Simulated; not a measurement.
# Mn23C6: a trial structure relaxed, part 3 of 3

Where does Mn23C6 go from the start given, structure listed in a database for this formula (Fm-3m, No. 225)?

DFT PBE, scalar-relativistic, plane waves, PAW. Earlier steps stand in the parts before.

### Step 4. The relaxation

Input file input.yaml:

```yaml
crystal:
  lattice:
    - [0.0, 5.1954301101, 5.1954301101]
    - [5.1954301101, 0.0, 5.1954301101]
    - [5.1954301101, 5.1954301101, 0.0]
  atoms:
    - { symbol: Mn, position: [0.5, 0.5, 0.5], spin: -2.24 }
    - { symbol: Mn, position: [0.75, 0.75, 0.75], spin: -2.24 }
    - { symbol: Mn, position: [0.25, 0.25, 0.25], spin: -2.24 }
    - { symbol: Mn, position: [0.8821806874, 0.8821806874, 0.8821806874], spin: 1.0 }
    - { symbol: Mn, position: [0.6465420621, 0.1178193126, 0.1178193126], spin: 1.0 }
    - { symbol: Mn, position: [0.1178193126, 0.6465420621, 0.1178193126], spin: 1.0 }
    - { symbol: Mn, position: [0.1178193126, 0.1178193126, 0.6465420621], spin: 1.0 }
    - { symbol: Mn, position: [0.8821806874, 0.3534579379, 0.8821806874], spin: 1.0 }
    - { symbol: Mn, position: [0.8821806874, 0.8821806874, 0.3534579379], spin: 1.0 }
    - { symbol: Mn, position: [0.3534579379, 0.8821806874, 0.8821806874], spin: 1.0 }
    - { symbol: Mn, position: [0.1178193126, 0.1178193126, 0.1178193126], spin: 1.0 }
    - { symbol: Mn, position: [0.5, 0.8340420981, 0.5], spin: 1.0 }
    - { symbol: Mn, position: [0.8340420981, 0.5, 0.5], spin: 1.0 }
    - { symbol: Mn, position: [0.5, 0.8340420981, 0.1659579019], spin: 1.0 }
    - { symbol: Mn, position: [0.1659579019, 0.5, 0.8340420981], spin: 1.0 }
    - { symbol: Mn, position: [0.8340420981, 0.5, 0.1659579019], spin: 1.0 }
    - { symbol: Mn, position: [0.5, 0.5, 0.8340420981], spin: 1.0 }
    - { symbol: Mn, position: [0.1659579019, 0.8340420981, 0.5], spin: 1.0 }
    - { symbol: Mn, position: [0.5, 0.1659579019, 0.8340420981], spin: 1.0 }
    - { symbol: Mn, position: [0.5, 0.5, 0.1659579019], spin: 1.0 }
    - { symbol: Mn, position: [0.8340420981, 0.1659579019, 0.5], spin: 1.0 }
    - { symbol: Mn, position: [0.1659579019, 0.5, 0.5], spin: 1.0 }
    - { symbol: Mn, position: [0.5, 0.1659579019, 0.5], spin: 1.0 }
    - { symbol: C, position: [0.7755921864, 0.2244078136, 0.7755921864] }
    - { symbol: C, position: [0.7755921864, 0.2244078136, 0.2244078136] }
    - { symbol: C, position: [0.2244078136, 0.7755921864, 0.7755921864] }
    - { symbol: C, position: [0.2244078136, 0.2244078136, 0.7755921864] }
    - { symbol: C, position: [0.7755921864, 0.7755921864, 0.2244078136] }
    - { symbol: C, position: [0.2244078136, 0.7755921864, 0.2244078136] }
basis:
  ecutwfc: 420
kpoints:
  mp_grid: { grid: [6, 6, 6] }
hamiltonian:
  xc: pbe
scf:
  occupations: { method: gaussian, width: 0.1 }
output:
  forces: true
  stress: true
  eigenvalues: true
  populations: true
magnetization:
  spin_polarized: true
relax:
  adjacent_minimum: "off"
  f_tol: 0.01
  max_steps: 80
  cell: { stress_tol: 0.05 }
```

The run is started by

```sh
$ dft run input.yaml --threads 4 --pin off --max-ram 10240MiB --backend cpu --events-out ev --progress --plain --runs-dir out
```

What it wrote:

```text
Warning: RAYON_NUM_THREADS=4 ignored (pool sized by the plan → 4); use --threads N
Engine: dft, x86_64-unknown-linux-gnu
Pseudopotentials: kind: paw
Pseudopotential: Mn, paw, valence charge 15, recommended cutoff 420 eV (normal), Mn.paw
Pseudopotential: C, paw, valence charge 4, recommended cutoff 420 eV (normal), C.paw
Functional definition: PBE
  parameter kappa = 0.804
  parameter beta = 0.06672455060314922
  exchange = pbe_x(kappa = kappa, mu = beta*pi^2/3)
  correlation = pbe_c(beta = beta)
Crystal: 29 atoms, lattice volume = 280.475 Å³
Basis set: ecut = 420 eV, 5577 PW (Γ), exchange–correlation on 100×100×100 points (8 copies of the dense FFT grid, shifted against one another)
Bands: 238, of which v1, the nominal top of the filled ones, is band 185 counted from 1 (184 counted from 0)
Symmetry: 48 space group operations
Space group: Fm-3m (ITA 225), of the structure as read, at distance tolerance 6.5e-5 Å
Magnetic group: BNS 225.116 (UNI 1618), of the structure as read, at distance tolerance 6.5e-5 Å
k-points: 16 of 216
Non-local potential: Mn, projectors of the file, l = 0: 3, l = 1: 2, l = 2: 3, l = 3: 1
Non-local potential: C, projectors of the file, l = 0: 2, l = 1: 2, l = 2: 1
PAW form: soft (Blöchl's): semilocal exchange-correlation on the pseudo side does not see the compensation charge
PAW one-centre angular grid: Mn, 590 points (default); XC on 64 Gauss nodes
PAW one-centre angular grid: C, 110 points (default); XC on 64 Gauss nodes
Initial density: superposition of atomic densities (chi_scale 0.1, normalization cell, long waves kept (reshape's long-wave potential 0.11 eV rms))
Starting moments: Σ|m| = 26.72 μB on 23 of 29 sites
Initial wavefunctions: pseudopotential atomic-orbital guess
Functional: x = pbe(κ = 0.804, μ = 0.2195149727645171), c = pbe(β = 0.06672455060314922)
SCF iter   1: F=—  HF=-91172.711091 eV  |F-HF|=—  |Δ(HF+E_count)|=         —  Δρ=5.88e-2 (↑5.88e-2 ↓5.64e-2)  dr2=3.55e1  dr2_m=5.66e-1  M=11.605 μB ∫|m|=23.880 μB  β_m=0.30  ethr=3.10e-3  ⟨swp⟩=5.0  Hψ=23302  notcnv=0  defer=15
Mixer restart at iter 1: flushing history
preconditioner: auto → Kerker (q_TF=auto, 2.856 Å⁻¹)  [metal: Δε(μ)=0.005 eV  Ē_g=6.097 eV  σ=0.100 eV  W_gap=0.03  n_scr=112 (ndim 8)  ℏωp=30.2 eV  f_vac=0.000  D(μ)=27.05/eV (n_scr^D=330)]
spin=Collinear: Kerker preconditioning applied to the charge; magnetization (m = ρ↑ − ρ↓) channel mixes plain (no charge-response kernel on spin).
SCF iter   2: F=—  HF=-91163.153422 eV  |F-HF|=—  |Δ(HF+E_count)|=    9.56e0  Δρ=2.69e-2 (↑2.22e-2 ↓2.69e-2)  dr2=8.59e0  dr2_m=3.86e-1  M=12.189 μB ∫|m|=24.613 μB  β_m=0.38  ethr=3.10e-3  ⟨swp⟩=3.0  Hψ=11357  notcnv=0  defer=1231
SCF iter   3: F=—  HF=-91172.745578 eV  |F-HF|=—  |Δ(HF+E_count)|=    9.59e0  Δρ=1.67e-2 (↑1.67e-2 ↓1.25e-2)  dr2=3.39e0  dr2_m=2.27e-1  M=12.448 μB ∫|m|=25.105 μB  β_m=0.69  ethr=2.33e-3  ⟨swp⟩=2.1  Hψ=8651  notcnv=0  defer=1232
SCF iter   4: F=—  HF=-91181.452916 eV  |F-HF|=—  |Δ(HF+E_count)|=    8.71e0  Δρ=1.23e-2 (↑1.23e-2 ↓9.05e-3)  dr2=1.14e0  dr2_m=8.15e-2  M=12.582 μB ∫|m|=25.495 μB  β_m=0.74  ethr=9.20e-4  ⟨swp⟩=3.0  Hψ=11999  notcnv=0  defer=1219
SCF iter   5: F=—  HF=-91181.805261 eV  |F-HF|=—  |Δ(HF+E_count)|=   3.52e-1  Δρ=7.98e-3 (↑6.24e-3 ↓7.98e-3)  dr2=2.59e-1  dr2_m=5.85e-2  M=12.488 μB ∫|m|=25.793 μB  β_m=0.69  ethr=3.10e-4  ⟨swp⟩=2.8  Hψ=13937  notcnv=0  defer=1217
SCF iter   6: F=—  HF=-91181.986498 eV  |F-HF|=—  |Δ(HF+E_count)|=         —  Δρ=1.83e-2 (↑1.83e-2 ↓1.83e-2)  dr2=4.15e-2  dr2_m=8.55e-1  M=13.420 μB ∫|m|=27.729 μB  β_m=1.00  ethr=7.01e-5  ⟨swp⟩=2.1  Hψ=13975  notcnv=0  defer=1231
Mixer restart at iter 6: flushing history
SCF iter   7: F=—  HF=-91181.869908 eV  |F-HF|=—  |Δ(HF+E_count)|=   1.17e-1  Δρ=3.25e-3 (↑3.25e-3 ↓2.13e-3)  dr2=3.30e-2  dr2_m=1.04e-2  M=13.263 μB ∫|m|=27.567 μB  β_m=0.69  ethr=1.36e-5  ⟨swp⟩=2.0  Hψ=13782  notcnv=0  defer=1237
SCF iter   8: F=—  HF=-91181.874416 eV  |F-HF|=—  |Δ(HF+E_count)|=   4.51e-3  Δρ=2.15e-3 (↑1.19e-3 ↓2.15e-3)  dr2=1.06e-2  dr2_m=5.38e-3  M=13.355 μB ∫|m|=27.626 μB  β_m=0.72  ethr=8.96e-6  ⟨swp⟩=2.0  Hψ=12311  notcnv=0  defer=1238
SCF iter   9: F=—  HF=-91181.872664 eV  |F-HF|=—  |Δ(HF+E_count)|=   1.75e-3  Δρ=1.29e-3 (↑1.29e-3 ↓1.08e-3)  dr2=7.40e-3  dr2_m=1.71e-3  M=13.304 μB ∫|m|=27.604 μB  β_m=0.75  ethr=2.86e-6  ⟨swp⟩=2.0  Hψ=13606  notcnv=0  defer=1238
SCF iter  10: F=—  HF=-91181.872272 eV  |F-HF|=—  |Δ(HF+E_count)|=   3.92e-4  Δρ=5.93e-4 (↑2.09e-4 ↓5.93e-4)  dr2=1.03e-3  dr2_m=3.26e-4  M=13.340 μB ∫|m|=27.583 μB  β_m=0.69  ethr=2.01e-6  ⟨swp⟩=2.0  Hψ=13400  notcnv=0  defer=1234
SCF iter  11: F=—  HF=-91181.872027 eV  |F-HF|=—  |Δ(HF+E_count)|=   2.44e-4  Δρ=2.36e-4 (↑2.36e-4 ↓1.50e-4)  dr2=4.75e-4  dr2_m=2.31e-5  M=13.341 μB ∫|m|=27.596 μB  β_m=0.85  ethr=2.79e-7  ⟨swp⟩=2.0  Hψ=13239  notcnv=0  defer=1229
SCF iter  12: F=—  HF=-91181.872030 eV  |F-HF|=—  |Δ(HF+E_count)|=   2.15e-6  Δρ=1.72e-4 (↑1.72e-4 ↓1.20e-4)  dr2=9.04e-5  dr2_m=3.02e-5  M=13.334 μB ∫|m|=27.573 μB  β_m=0.88  ethr=1.29e-7  ⟨swp⟩=2.0  Hψ=12144  notcnv=0  defer=1229
SCF iter  13: F=—  HF=-91181.872015 eV  |F-HF|=—  |Δ(HF+E_count)|=   1.47e-5  Δρ=1.35e-4 (↑9.30e-5 ↓1.35e-4)  dr2=7.55e-5  dr2_m=1.45e-5  M=13.334 μB ∫|m|=27.570 μB  β_m=0.76  ethr=2.45e-8  ⟨swp⟩=2.0  Hψ=10664  notcnv=0  defer=1229
SCF iter  14: F=—  HF=-91181.872004 eV  |F-HF|=—  |Δ(HF+E_count)|=   1.13e-5  Δρ=3.40e-5 (↑3.40e-5 ↓3.23e-5)  dr2=5.73e-6  dr2_m=1.52e-6  M=13.334 μB ∫|m|=27.573 μB  β_m=0.88  ethr=2.05e-8  ⟨swp⟩=2.0  Hψ=11761  notcnv=0  defer=1229
SCF iter  15: F=—  HF=-91181.872005 eV  |F-HF|=—  |Δ(HF+E_count)|=   1.08e-6  Δρ=1.48e-5 (↑1.48e-5 ↓1.14e-5)  dr2=1.48e-6  dr2_m=1.66e-7  M=13.333 μB ∫|m|=27.571 μB  β_m=0.94  ethr=1.55e-9  ⟨swp⟩=2.0  Hψ=10400  notcnv=0  defer=1229
SCF iter  16: F=—  HF=-91181.872005 eV  |F-HF|=—  |Δ(HF+E_count)|=   5.13e-8  Δρ=9.65e-6 (↑9.65e-6 ↓5.29e-6)  dr2=7.69e-7  dr2_m=1.54e-8  M=13.333 μB ∫|m|=27.570 μB  β_m=0.97  ethr=4.02e-10  ⟨swp⟩=2.0  Hψ=10598  notcnv=0  defer=1229
SCF iter  17: F=—  HF=-91181.872005 eV  |F-HF|=—  |Δ(HF+E_count)|=   3.85e-8  Δρ=4.71e-6 (↑4.09e-6 ↓4.71e-6)  dr2=1.80e-7  dr2_m=1.42e-8  M=13.333 μB ∫|m|=27.570 μB  β_m=0.89  ethr=2.08e-10  ⟨swp⟩=2.0  Hψ=11000  notcnv=0  defer=1229
SCF iter  18: F=—  HF=-91181.872005 eV  |F-HF|=—  |Δ(HF+E_count)|=   8.27e-9  Δρ=2.73e-6 (↑2.73e-6 ↓1.82e-6)  dr2=5.23e-8  dr2_m=3.65e-9  M=13.333 μB ∫|m|=27.570 μB  β_m=0.78  ethr=4.88e-11  ⟨swp⟩=2.0  Hψ=11777  notcnv=0  defer=1229
SCF iter  19: F=-91181.872005 eV  HF=-91181.872005 eV  |F-HF|=1.89e-8  |Δ(HF+E_count)|=   1.57e-9  Δρ=1.41e-6 (↑1.04e-6 ↓1.41e-6)  dr2=1.97e-8  dr2_m=1.48e-10  M=13.333 μB ∫|m|=27.570 μB  ethr=1.42e-11  ⟨swp⟩=8.1  Hψ=31043  notcnv=0
SCF 1 converged in 19 iterations: F = -91181.872005 eV  dr2 = 1.97e-8
relax step   1: F+E_penalty+E_count = -91181.87200474 eV  Δ(F+E_penalty+E_count) = +0.000e0 eV  max|allowed force component| = 2.107e-2 eV/Å  Δτ_max = 0.0000 Å  P = +0.306 GPa  Ω = 280.475 Å³  (19 SCF iters, dr2 threshold 1.00e-7 eV, accepted)
[... 18 lines left out ...]
relax step   2: F+E_penalty+E_count = -91181.87216959 eV  Δ(F+E_penalty+E_count) = -1.649e-4 eV  max|allowed force component| = 1.586e-2 eV/Å  Δτ_max = 0.0005 Å  P = +0.136 GPa  Ω = 280.673 Å³  energy of the carried Pulay correction = -2.029e-4 eV  (10 SCF iters, dr2 threshold 2.34e-7 eV, accepted)
[... 31 lines left out ...]
relax step   4: F+E_penalty+E_count = -91181.87268448 eV  Δ(F+E_penalty+E_count) = -5.511e-4 eV  max|allowed force component| = 6.043e-3 eV/Å  Δτ_max = 0.0000 Å  P = -0.011 GPa  Ω = 280.849 Å³  stress off target by 1.11e-2 GPa  SCF on the basis re-selected at this cell (its energy is not comparable with the rows above)  (8 SCF iters)
[... 1 line left out ...]
SCF converged after 8 iterations
Magnetization: 13.3629 μB (191.1815 up, 177.8185 down)
Absolute magnetization: 27.6810 μB (∫|ρ↑−ρ↓|, with the PAW one-centre terms)
Spin contamination: 4.8384 ħ² per cell (⟨S²⟩ above its minimum at these occupations)
Per-site moments (μB) at R_I (Å): [(-1.4826795173652734, 1.0126985726047388), (-2.3487890294079126, 0.9821573661426135), (-2.3487890294079126, 0.9821573661426144), (1.2779564533666878, 0.8477609514015074), (1.277956453366688, 0.8477609514015071), (1.2779564533666887, 0.8477609514015071), (1.277956453366688, 0.8477609514015071), (1.2779564533666883, 0.8477609514015071), (1.2779564533666876, 0.8477609514015071), (1.277956453366688, 0.8477609514015071), (1.2779564533666876, 0.8477609514015071), (0.6820769429202425, 0.8544600251677411), (0.6820769429202423, 0.8544600251677411), (0.6820769429202415, 0.8544600251677417), (0.6820769429202417, 0.8544600251677417), (0.6820769429202418, 0.8544600251677417), (0.6820769429202419, 0.8544600251677414), (0.6820769429202416, 0.8544600251677413), (0.6820769429202416, 0.8544600251677417), (0.682076942920242, 0.8544600251677419), (0.6820769429202413, 0.8544600251677413), (0.6820769429202429, 0.8544600251677419), (0.6820769429202426, 0.8544600251677419), (-0.0769816972990537, 0.8477609514015071), (-0.07698169729905276, 0.8477609514015071), (-0.07698169729905342, 0.8477609514015071), (-0.07698169729905352, 0.8477609514015071), (-0.07698169729905367, 0.8477609514015071), (-0.07698169729905358, 0.8477609514015071)]
Free energy (F): -91181.872684 eV
Harris-Foulkes:  -91181.872684 eV  (|F-HF|=1.16e-10)
Internal energy: -91181.737592 eV  (E = F + TS)
E sigma→0 (E₀):  -91181.805138 eV
Entropy (-TS):   -0.135093 eV (-4.658 meV/atom)
Fermi energy:    19.812274 eV
--- Per-component energies (eV) ---
  E_band       = -3621.091309
  E_kinetic    = 7631.461326
  E_local      = -37895.614724  (includes V_loc(G=0)·N_el)
  E_nonlocal   = 5621.921673
  E_hartree    = 15798.314207
  E_xc         = -2952.459539
  E_vxc        = -3772.276697  (∫ρ·V_xc dr)
  E_paw        = -30429.539227  (= ΣΔE_a)
  E_vpaw       = -6803.211207  (= ΣTr[D̂ρ^β])
  E_aug_tail   = -0.000181  (compensation charges beyond the density's cutoff)
  E_ewald      = -48955.821127
  E_smearing   = -0.135093  (= −TS)
  E_closure    = -0.000000  (closes the sum)
  Σ components = -91181.872684   (vs F -91181.872684, Δ=0.00e0)
--- Forces (eV/Å), atoms counted from 1 ---
  atom   1  Mn    -0.00000000    -0.00000000    -0.00000000
  atom   2  Mn    -0.00000000    -0.00000000    -0.00000000
  atom   3  Mn     0.00000000     0.00000000     0.00000000
  atom   4  Mn    -0.00017814    -0.00017814    -0.00017814
  atom   5  Mn     0.00017814    -0.00017814    -0.00017814
  atom   6  Mn    -0.00017814     0.00017814    -0.00017814
  atom   7  Mn    -0.00017814    -0.00017814     0.00017814
  atom   8  Mn     0.00017814    -0.00017814     0.00017814
  atom   9  Mn     0.00017814     0.00017814    -0.00017814
  atom  10  Mn    -0.00017814     0.00017814     0.00017814
  atom  11  Mn     0.00017814     0.00017814     0.00017814
  atom  12  Mn    -0.00076789    -0.00000000    -0.00076789
  atom  13  Mn    -0.00000000    -0.00076789    -0.00076789
  atom  14  Mn    -0.00000000     0.00076789    -0.00076789
  atom  15  Mn    -0.00076789     0.00000000     0.00076789
  atom  16  Mn     0.00076789    -0.00000000    -0.00076789
  atom  17  Mn    -0.00076789    -0.00076789     0.00000000
  atom  18  Mn    -0.00076789     0.00076789     0.00000000
  atom  19  Mn    -0.00000000    -0.00076789     0.00076789
  atom  20  Mn     0.00076789     0.00076789    -0.00000000
  atom  21  Mn     0.00076789    -0.00076789    -0.00000000
  atom  22  Mn     0.00000000     0.00076789     0.00076789
  atom  23  Mn     0.00076789     0.00000000     0.00076789
  atom  24  C      0.00000000     0.00604319     0.00000000
  atom  25  C     -0.00604319     0.00000000     0.00000000
  atom  26  C      0.00604319    -0.00000000    -0.00000000
  atom  27  C     -0.00000000    -0.00000000    -0.00604319
  atom  28  C      0.00000000     0.00000000     0.00604319
  atom  29  C     -0.00000000    -0.00604319    -0.00000000
  max |Σ_I F_I| component: 1.73e-17 eV/Å
--- Stress (GPa, compression-positive) ---
       -0.011097      -0.000000      -0.000000
       -0.000000      -0.011097      -0.000000
       -0.000000      -0.000000      -0.011097
  P = ⅓ Tr σ = -0.0111 GPa (-0.111 kbar)
--- Band table (eV; the first three rows and the last of 32) ---
[... 4 lines left out ...]
--- Relaxed structure (3 steps of the walk, 3 accepted, 1 SCFs on fresh bases) ---
  F+E_penalty+E_count = -91181.87268448 eV   max|allowed force component| = 6.043e-3 eV/Å   (the final SCF, on the basis selected at the relaxed cell)
  cell:  # Å, volume = 280.8485 Å³
    - [-3.8215290246716924e-35, 5.197733910542418, 5.197733910542418]
    - [5.197733910542418, 9.434399779658242e-35, 5.197733910542418]
    - [5.197733910542418, 5.197733910542418, 1.0071321283770192e-34]
  atoms:
    - { symbol: Mn, position: [0.5000000000000001, 0.5000000000000001, 0.5000000000000001] }
    - { symbol: Mn, position: [0.7500000000000002, 0.7500000000000002, 0.7500000000000002] }
    - { symbol: Mn, position: [0.25000000000000006, 0.25000000000000006, 0.25000000000000006] }
    - { symbol: Mn, position: [0.8822368390786103, 0.8822368390786103, 0.8822368390786103] }
    - { symbol: Mn, position: [0.6467105172358306, 0.11776316092138983, 0.11776316092138989] }
    - { symbol: Mn, position: [0.11776316092138983, 0.6467105172358306, 0.11776316092138989] }
    - { symbol: Mn, position: [0.11776316092138985, 0.11776316092138985, 0.6467105172358306] }
    - { symbol: Mn, position: [0.8822368390786103, 0.3532894827641696, 0.8822368390786103] }
    - { symbol: Mn, position: [0.8822368390786103, 0.8822368390786103, 0.3532894827641696] }
    - { symbol: Mn, position: [0.3532894827641696, 0.8822368390786103, 0.8822368390786103] }
    - { symbol: Mn, position: [0.11776316092138985, 0.11776316092138985, 0.11776316092138985] }
    - { symbol: Mn, position: [0.5000000000000001, 0.8339851863004591, 0.5000000000000002] }
    - { symbol: Mn, position: [0.8339851863004591, 0.5000000000000001, 0.5000000000000002] }
    - { symbol: Mn, position: [0.5, 0.8339851863004593, 0.16601481369954096] }
    - { symbol: Mn, position: [0.16601481369954096, 0.5, 0.8339851863004594] }
    - { symbol: Mn, position: [0.8339851863004593, 0.5, 0.16601481369954096] }
    - { symbol: Mn, position: [0.5000000000000001, 0.5000000000000001, 0.8339851863004591] }
    - { symbol: Mn, position: [0.16601481369954096, 0.8339851863004593, 0.4999999999999999] }
    - { symbol: Mn, position: [0.5, 0.16601481369954096, 0.8339851863004594] }
    - { symbol: Mn, position: [0.5000000000000001, 0.5000000000000001, 0.16601481369954085] }
    - { symbol: Mn, position: [0.8339851863004593, 0.16601481369954096, 0.4999999999999999] }
    - { symbol: Mn, position: [0.16601481369954085, 0.5000000000000001, 0.5000000000000001] }
    - { symbol: Mn, position: [0.5000000000000001, 0.16601481369954085, 0.5000000000000001] }
    - { symbol: C, position: [0.775706371477726, 0.2242936285222742, 0.775706371477726] }
    - { symbol: C, position: [0.7757063714777261, 0.22429362852227408, 0.22429362852227408] }
    - { symbol: C, position: [0.2242936285222742, 0.775706371477726, 0.775706371477726] }
    - { symbol: C, position: [0.2242936285222741, 0.2242936285222741, 0.7757063714777261] }
    - { symbol: C, position: [0.775706371477726, 0.775706371477726, 0.2242936285222742] }
    - { symbol: C, position: [0.22429362852227408, 0.7757063714777261, 0.22429362852227408] }
--- Löwdin populations: 29 sites ---
  site symbol       q [e]    m [muB]
     0     Mn     14.7685    -1.6102
     1     Mn     14.6405    -2.5751
     2     Mn     14.6405    -2.5751
     3     Mn     14.5571     1.4655
     4     Mn     14.5571     1.4655
     5     Mn     14.5571     1.4655
     6     Mn     14.5571     1.4655
     7     Mn     14.5571     1.4655
     8     Mn     14.5571     1.4655
     9     Mn     14.5571     1.4655
    10     Mn     14.5571     1.4655
    11     Mn     14.6735     0.7600
    12     Mn     14.6735     0.7600
    13     Mn     14.6735     0.7600
    14     Mn     14.6735     0.7600
    15     Mn     14.6735     0.7600
    16     Mn     14.6735     0.7600
    17     Mn     14.6735     0.7600
    18     Mn     14.6735     0.7600
    19     Mn     14.6735     0.7600
    20     Mn     14.6735     0.7600
    21     Mn     14.6735     0.7600
    22     Mn     14.6735     0.7600
    23      C      4.8295    -0.1135
    24      C      4.8295    -0.1135
    25      C      4.8295    -0.1135
    26      C      4.8295    -0.1135
    27      C      4.8295    -0.1135
    28      C      4.8295    -0.1135
  spilling = 0.009306 (of n_electrons = 369.000000)
```

Wall time 5.5 min (4 threads of Intel Xeon Platinum 8375C at 2.90GHz (Ice Lake), shared host); peak memory 2.7 GiB.

Relaxation path:

| step | E - E(step 1) (eV/cell) | largest force component (eV/Å) | pressure (GPa) | volume (Å³) |
| --- | --- | --- | --- | --- |
| 1 | 0.0000 | 0.0211 | 0.31 | 280.48 |
| 2 | -0.0002 | 0.0159 | 0.14 | 280.67 |
| 3 | -0.0001 | 0.0060 | -0.01 | 280.85 |
| 4 | -0.0007 | 0.0060 | -0.01 | 280.85 |

Step 1 is the start. Step 4 repeats the geometry before it on a plane-wave basis chosen anew for that cell, so its energy need not be comparable with the rows above.

|  | before | after | change |
| --- | --- | --- | --- |
| a (Å) | 7.347 | 7.351 | 0.0 % |
| b (Å) | 7.347 | 7.351 | 0.0 % |
| c (Å) | 7.347 | 7.351 | 0.0 % |
| volume (Å³/atom) | 9.67 | 9.68 | +0.1 % |
| shortest distance (Å) | 2.055 | 2.055 | 0.0 % |
| space group (0.01 Å) | Fm-3m | Fm-3m | same |

The run keeps the 48 symmetry operations of the start, so it could not have lowered the symmetry.

By site:

```csv
atom,moment in the atom's sphere (μB),Löwdin electrons
Mn1,-1.48,14.77
Mn2,-2.35,14.64
Mn3,-2.35,14.64
Mn4,1.28,14.56
Mn5,1.28,14.56
Mn6,1.28,14.56
Mn7,1.28,14.56
Mn8,1.28,14.56
Mn9,1.28,14.56
Mn10,1.28,14.56
Mn11,1.28,14.56
Mn12,0.68,14.67
Mn13,0.68,14.67
Mn14,0.68,14.67
Mn15,0.68,14.67
Mn16,0.68,14.67
Mn17,0.68,14.67
Mn18,0.68,14.67
Mn19,0.68,14.67
Mn20,0.68,14.67
Mn21,0.68,14.67
Mn22,0.68,14.67
Mn23,0.68,14.67
C24,-0.08,4.83
C25,-0.08,4.83
C26,-0.08,4.83
C27,-0.08,4.83
C28,-0.08,4.83
C29,-0.08,4.83
```

The Löwdin counts miss 3.43 of the 369 electrons, which the atomic orbitals do not span, so they are no charges.

### Step 5. Results

What follows sums up all 3 parts. Changes of volume or cell count from the first structure of part 1.

Formation energies count from the elements, computed with the same settings in runs not shown here.

```
                          quantity                                                                         value
               cell (conventional)  a = 10.395 Å, b = 10.395 Å, c = 10.395 Å, α = 90.00°, β = 90.00°, γ = 90.00°
                       space group                                                               Fm-3m (No. 225)
                            volume                                                                  9.68 Å³/atom
                   gap on the mesh                                                                  none (metal)
formation energy from the elements                                                                -0.082 eV/atom
                    largest moment                                                                       2.35 μB
```

What this shows: The space group stayed Fm-3m, and from the first guess the volume went from 9.97 to 9.68 Å³/atom. With -0.08 eV/atom it lies under the elements, which doesn't yet make it stable against other compounds of them.
